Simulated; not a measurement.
# InN₂ (doublet): from Hartree-Fock to the top rungs at a displaced geometry (v1), def2-SVP

Aim: climb from Hartree-Fock through coupled cluster for InN₂ (doublet) at one geometry and basis, and see what each rung misses.

The runs use an electronic-structure code, Gaussian basis; def2-SVP, core rule «outside noble gas», up to 11 orbitals frozen.

To be run: UHF; CCSD(T) on ROHF; CCSD(T) on UHF; BCCD(T) on ROHF; CISD; CCSDT(Q) on UHF.

50 further runs of the same task are left out: 15 for a known fault of the program, 19 that didn't finish, 16 set aside as unsound or not needed.

## 1. The system

The geometry is a PBE0/def2-TZVP stationary point (not a proven minimum) with its atoms shifted at random (size 0.040 Å). No spin-orbit coupling is included. Elements past krypton take def2 core potentials.

3 atoms, charge 0, spin multiplicity 2.

Atoms are counted from 1 here; the program's logs count them from 0.

Bond lengths: In1–N2 2.092 Å, In1–N3 1.883 Å. Angles: N2–In1–N3 178.3°.


## 2. UHF

File in.yaml:

```yaml
crystal:
  periodic: [false, false, false]
  atoms:
    - {symbol: In, position_ang: [-0.015433, -0.009008, 0.069943]}
    - {symbol: N, position_ang: [-0.016266, -0.025151, -2.021744]}
    - {symbol: N, position_ang: [0.031698, 0.034159, 1.951801]}
basis:
  gaussian: {orbitals: def2-SVP}
magnetization: {spin_polarized: true, initial_magnetization: 1}
hamiltonian: {xc: hf}
output: {orbitals: {seedname: orbitals}}
```

On the command line:

```
dft run in.yaml --threads 1 --pin off --events-out ev --progress --plain --max-ram 2393MiB
```

What it wrote (excerpt; [...] marks lines left out):

```text
Functional definition: HF
  name "HF"
  cite "Fock, Z. Phys. 61, 126 (1930) doi:10.1007/BF01340294"
  parent pbe
[...]
619 factors; integrals over basis functions are off by at most 2.3e-4 eV
[...]
mean field -8103.61007743 eV, -297.8021775213 hartree, gradient 6.8e-6 eV, S^2 2.498324; 10 other end points of the search recorded, 0 dependent functions left out
reference -8103.61007743 eV, -297.8021775213 hartree; 18, 17 occupied and 36, 37 virtual orbitals, 619 factors
Total energy: -8103.61007743 eV, -297.8021775213 hartree
```

It took 7 s on 1 thread of Arm Neoverse V2, shared host.

From the report: ⟨S²⟩ of the determinant 2.498 (pure doublet: 0.75). The determinant is far from a pure spin state, so its energy mixes those of several spin states (harmless only where they are near-degenerate, as at dissociation).

## 3. CCSD(T) on ROHF

in.yaml: that of step 2 with these lines changed.

```diff
@@ -8,4 +8,3 @@
   gaussian: {orbitals: def2-SVP}
-magnetization: {spin_polarized: true, initial_magnetization: 1}
-hamiltonian: {xc: hf}
-output: {orbitals: {seedname: orbitals}}
+magnetization: {spin_polarized: false, initial_magnetization: 1}
+correlation: {method: ccsd_t, electrons: outside_noble_gas}
```

Launched as before.

What it wrote (excerpt; [...] marks lines left out):

```text
Functional definition: HF
  name "HF"
  cite "Fock, Z. Phys. 61, 126 (1930) doi:10.1007/BF01340294"
  parent pbe
[...]
619 factors; integrals over basis functions are off by at most 2.3e-4 eV
[...]
mean field -8100.40647015 eV, -297.6844471252 hartree, gradient 1.4e-10 eV, S^2 0.750000; 30 other end points of the search recorded, 0 dependent functions left out
[...]
determinant -8100.40647015 eV, -297.6844471252 hartree, with singles and doubles -8109.96615677 eV, -298.0357591287 hartree
determinant -8100.40635419 eV, -297.6844428638 hartree, with singles and doubles -8109.96651619 eV, -298.0357723371 hartree
determinant -8100.24109231 eV, -297.6783696018 hartree, with singles and doubles -8109.51111580 eV, -298.0190366816 hartree
determinant -8100.24103349 eV, -297.6783674402 hartree, with singles and doubles -8109.51083523 eV, -298.0190263710 hartree
[...]
determinant -8099.85524927 eV, -297.6641901317 hartree, with singles and doubles -8111.25655724 eV, -298.0831804715 hartree
determinant -8099.85501951 eV, -297.6641816881 hartree, with singles and doubles -8111.25624038 eV, -298.0831688271 hartree
[...]
unrestricted determinant -8103.61007743 eV, -297.8021775213 hartree, S^2 2.4983
11 core orbitals not correlated: weight in the atoms' cores, before any rotation towards them, 0.697 or more for the frozen orbitals, at most 0.260 for the correlated occupied ones
reference -8099.85531883 eV, -297.6641926879 hartree; 7, 6 occupied and 36, 37 virtual orbitals, 619 factors
second order -8.43747591 eV of doubles, -0.06943725 eV of singles
cycle   1  -11.40137980 eV  change   -3.7e-7 eV  update   3.6e-6
perturbative correction -2.70937755 eV, -0.0995677883 hartree
WARN: the results are in doubt because among natural orbitals full CI differs from the method by +0.775 eV
Total energy: -8113.96607618 eV, -298.1827534558 hartree
In doubt: among natural orbitals full CI differs from the method by +0.775 eV
```

It took 76 s on 1 thread of Arm Neoverse V2, shared host.

From the report: correlation -14.1108 eV; T1 0.443; largest double amplitude 0.30. The program marks this result as in doubt; its last lines say why.

## 4. CCSD(T) on UHF

in.yaml: that of step 3 with these lines changed.

```diff
@@ -8,3 +8,3 @@
   gaussian: {orbitals: def2-SVP}
-magnetization: {spin_polarized: false, initial_magnetization: 1}
+magnetization: {spin_polarized: true, initial_magnetization: 1}
 correlation: {method: ccsd_t, electrons: outside_noble_gas}
```

Launched as before.

What it wrote (excerpt; [...] marks lines left out):

```text
Functional definition: HF
  name "HF"
  cite "Fock, Z. Phys. 61, 126 (1930) doi:10.1007/BF01340294"
  parent pbe
[...]
619 factors; integrals over basis functions are off by at most 2.3e-4 eV
[...]
mean field -8103.61007743 eV, -297.8021775213 hartree, gradient 2.1e-6 eV, S^2 2.498324; 27 other end points of the search recorded, 0 dependent functions left out
determinant -8103.61007743 eV, -297.8021775213 hartree, with singles and doubles -8111.75123891 eV, -298.1013596875 hartree
determinant -8103.59205630 eV, -297.8015152571 hartree, with singles and doubles -8111.77078038 eV, -298.1020778231 hartree
determinant -8103.20149684 eV, -297.7871624617 hartree, with singles and doubles -8111.04103959 eV, -298.0752603437 hartree
determinant -8103.19763180 eV, -297.7870204242 hartree, with singles and doubles -8111.04254934 eV, -298.0753158263 hartree
[...]
determinant -8103.59205630 eV, -297.8015152571 hartree, with singles and doubles -8111.81540366 eV, -298.1037176985 hartree
determinant -8102.89362975 eV, -297.7758485549 hartree, with singles and doubles -8111.39468048 eV, -298.0882564070 hartree
determinant -8102.87581665 eV, -297.7751939355 hartree, with singles and doubles -8111.41930983 eV, -298.0891615187 hartree
11 core orbitals not correlated, not the lowest: weight in the atoms' cores, before any rotation towards them, 0.505 or more for the frozen orbitals, at most 0.460 for the correlated occupied ones
reference -8103.61007743 eV, -297.8021775213 hartree; 7, 6 occupied and 36, 37 virtual orbitals, 619 factors
second order -6.67295454 eV of doubles, -0.00000000 eV of singles
cycle   1  -8.20102829 eV  change   -4.6e-6 eV  update   4.4e-6
perturbative correction -0.36240416 eV, -0.0133181072 hartree
WARN: the results are in doubt because among natural orbitals full CI differs from the method by -0.086 eV
Total energy: -8112.17350987 eV, -298.1168778591 hartree
In doubt: among natural orbitals full CI differs from the method by -0.086 eV
```

Run time: 47 s. Hardware: 1 thread of Arm Neoverse V2, shared host.

From the report: ⟨S²⟩ of the determinant 2.498 (pure doublet: 0.75); correlation -8.5634 eV; T1 0.087; largest double amplitude 0.10. The determinant is far from a pure spin state, so its energy mixes those of several spin states (harmless only where they are near-degenerate, as at dissociation). The program marks this result as in doubt; its last lines say why.

## 5. BCCD(T) on ROHF

in.yaml: that of step 4 with these lines changed.

```diff
@@ -8,3 +8,3 @@
   gaussian: {orbitals: def2-SVP}
-magnetization: {spin_polarized: true, initial_magnetization: 1}
-correlation: {method: ccsd_t, electrons: outside_noble_gas}
+magnetization: {spin_polarized: false, initial_magnetization: 1}
+correlation: {method: bccd_t, electrons: outside_noble_gas}
```

The command is unchanged.

What it wrote (excerpt; [...] marks lines left out):

```text
Functional definition: HF
  name "HF"
  cite "Fock, Z. Phys. 61, 126 (1930) doi:10.1007/BF01340294"
  parent pbe
[...]
619 factors; integrals over basis functions are off by at most 2.3e-4 eV
[...]
mean field -8100.40647015 eV, -297.6844471252 hartree, gradient 1.4e-10 eV, S^2 0.750000; 30 other end points of the search recorded, 0 dependent functions left out
[...]
determinant -8100.40647015 eV, -297.6844471252 hartree, with singles and doubles -8109.96615677 eV, -298.0357591287 hartree
determinant -8100.40635419 eV, -297.6844428638 hartree, with singles and doubles -8109.96651619 eV, -298.0357723371 hartree
determinant -8100.24109231 eV, -297.6783696018 hartree, with singles and doubles -8109.51111580 eV, -298.0190366816 hartree
determinant -8100.24103349 eV, -297.6783674402 hartree, with singles and doubles -8109.51083523 eV, -298.0190263710 hartree
[...]
determinant -8099.85524927 eV, -297.6641901317 hartree, with singles and doubles -8111.25655724 eV, -298.0831804715 hartree
determinant -8099.85501951 eV, -297.6641816881 hartree, with singles and doubles -8111.25624038 eV, -298.0831688271 hartree
[...]
unrestricted determinant -8103.61007743 eV, -297.8021775213 hartree, S^2 2.4983
11 core orbitals not correlated: weight in the atoms' cores, before any rotation towards them, 0.697 or more for the frozen orbitals, at most 0.260 for the correlated occupied ones
reference -8099.85531883 eV, -297.6641926879 hartree; 7, 6 occupied and 36, 37 virtual orbitals, 619 factors
second order -8.43747591 eV of doubles, -0.06943725 eV of singles
cycle   1  47.20814653 eV  change     5.9e1 eV  update    2.6e0
[...]
cycle  39  -11.84877863 eV  change   -1.2e-5 eV  update   1.6e-5
perturbative correction -0.51015353 eV, -0.0187477965 hartree
WARN: the results are in doubt because among natural orbitals full CI differs from the method by -0.111 eV
Total energy: -8112.21425099 eV, -298.1183750677 hartree
In doubt: among natural orbitals full CI differs from the method by -0.111 eV
```

Wall time 79 s (1 thread of Arm Neoverse V2, shared host).

From the report: correlation -12.3589 eV; largest double amplitude 0.10. The program marks this result as in doubt; its last lines say why.

## 6. CISD

in.yaml: that of step 5 with these lines changed.

```diff
@@ -9,2 +9,2 @@
 magnetization: {spin_polarized: false, initial_magnetization: 1}
-correlation: {method: bccd_t, electrons: outside_noble_gas}
+correlation: {active_space: {ras: {orbitals: [6, 1, 36], electrons: 13, max_holes: 2, max_particles: 2}, fixed_orbitals: true}}
```

Launched as before.

What it wrote (excerpt; [...] marks lines left out):

```text
Functional definition: HF
  name "HF"
  cite "Fock, Z. Phys. 61, 126 (1930) doi:10.1007/BF01340294"
  parent pbe
[...]
619 factors; integrals over basis functions are off by at most 2.3e-4 eV
[...]
mean field -8100.40647015 eV, -297.6844471252 hartree, gradient 1.4e-10 eV, S^2 0.750000; 18 other end points of the search recorded, 0 dependent functions left out
reference -8100.40647015 eV, -297.6844471252 hartree; 18, 17 occupied and 36, 37 virtual orbitals, 619 factors
state -8108.40349716 eV, -297.9783324474 hartree
Total energy: -8108.40349716 eV, -297.9783324474 hartree
```

It took 19 s on 1 thread of Arm Neoverse V2, shared host.

From the report: 63,354 determinants.

## 7. CCSDT(Q) on UHF

File in.yaml:

```yaml
crystal:
  periodic: [false, false, false]
  atoms:
    - {symbol: In, position_ang: [-0.015433, -0.009008, 0.069943]}
    - {symbol: N, position_ang: [-0.016266, -0.025151, -2.021744]}
    - {symbol: N, position_ang: [0.031698, 0.034159, 1.951801]}
basis:
  gaussian: {orbitals: def2-SVP}
magnetization: {spin_polarized: true, initial_magnetization: 1}
correlation: {method: ccsdt_q, electrons: outside_noble_gas}
```

Same command.

What it wrote (excerpt; [...] marks lines left out):

```text
Functional definition: HF
  name "HF"
  cite "Fock, Z. Phys. 61, 126 (1930) doi:10.1007/BF01340294"
  parent pbe
[...]
1108 factors; integrals over basis functions are off by at most 1.1e-7 eV
[...]
mean field -8103.61035821 eV, -297.8021878400 hartree, gradient 1.6e-6 eV, S^2 2.498326; 27 other end points of the search recorded, 0 dependent functions left out
determinant -8103.61035821 eV, -297.8021878400 hartree, with singles and doubles -8111.75152832 eV, -298.1013703229 hartree
determinant -8103.59233568 eV, -297.8015255242 hartree, with singles and doubles -8111.77107331 eV, -298.1020885882 hartree
determinant -8103.20178044 eV, -297.7871728837 hartree, with singles and doubles -8111.04133592 eV, -298.0752712338 hartree
determinant -8103.19791532 eV, -297.7870308432 hartree, with singles and doubles -8111.04284831 eV, -298.0753268130 hartree
[...]
determinant -8103.59233568 eV, -297.8015255242 hartree, with singles and doubles -8111.81569588 eV, -298.1037284374 hartree
determinant -8102.89391152 eV, -297.7758589095 hartree, with singles and doubles -8111.39496394 eV, -298.0882668239 hartree
determinant -8102.87609679 eV, -297.7752042302 hartree, with singles and doubles -8111.41960659 eV, -298.0891724244 hartree
11 core orbitals not correlated, not the lowest: weight in the atoms' cores, before any rotation towards them, 0.505 or more for the frozen orbitals, at most 0.460 for the correlated occupied ones
reference -8103.61035821 eV, -297.8021878400 hartree; 7, 6 occupied and 36, 37 virtual orbitals, 1108 factors
second order -6.67296305 eV of doubles, -0.00000000 eV of singles
cycle   1  -7.28074254 eV  change   -6.1e-1 eV  update   1.3e-1
[...]
cycle   6  -8.72680167 eV  change   -1.2e-6 eV  update   1.4e-6
perturbative correction -0.10398906 eV, -0.0038215273 hartree
Total energy: -8112.44114894 eV, -298.1267134134 hartree
```

Run time: 3.1 min. Hardware: 1 thread of Arm Neoverse V2, shared host; peak memory 0.77 GiB.

From the report: ⟨S²⟩ of the determinant 2.498 (pure doublet: 0.75); correlation -8.8308 eV; T1 0.107; largest double amplitude 0.15. The determinant is far from a pure spin state, so its energy mixes those of several spin states (harmless only where they are near-degenerate, as at dissociation).

## 8. The ladder

No level here is safe as a reference; UCCSDT(Q) serves as a yardstick only. Rows without a time come out of other runs: HF, MP2 and CCSD of CCSD(T), CCSDT of CCSDT(Q).

Differences are taken before rounding.

```
   method  energy from the lowest RHF (meV)  from UCCSDT(Q) (meV)     time
      UHF                           -3203.6               +8831.1         
     RMP2                           -7955.8               +4078.9         
     UMP2                           -9876.6               +2158.1         
    RCCSD                          -10850.2               +1184.5         
    UCCSD                          -11404.6                +630.0         
 RCCSD(T)                          -13559.6               -1524.9     76 s
 UCCSD(T)                          -11767.0                +267.6     47 s
  BCCD(T)                          -11807.8                +226.9     79 s
   UCCSDT                          -11930.7                +104.0         
UCCSDT(Q)                          -12034.7                     0  3.1 min
```

Not comparable, so not listed: CISD (they don't share determinant, frozen orbitals or solution with the rows shown, or repeat one).

Left out of the table: RHF (another determinant or state than the rows shown).


## 9. Results

| quantity | value |
| --- | --- |
| UCCSDT(Q) below the RHF energy | -12.0347 eV |
| RMP2 from UCCSDT(Q) | +4078.9 meV |
| UMP2 from UCCSDT(Q) | +2158.1 meV |
| RCCSD from UCCSDT(Q) | +1184.5 meV |
| RCCSD(T) from UCCSDT(Q) | -1524.9 meV |
| UCCSD(T) from UCCSDT(Q) | +267.6 meV |
| T1 diagnostic | 0.443 |

In words: RCCSD(T) misses by -1524.9 meV, 12.7 % of the correlation energy. CCSD(T) misses by -1524.9 meV on the restricted determinant and by +267.6 meV on the unrestricted one; the two need not hold the same state or core. Coupled cluster took another determinant than the lowest Hartree-Fock one. Warnings: spin contamination; coupled cluster took another determinant than the lowest; large T1 diagnostic.
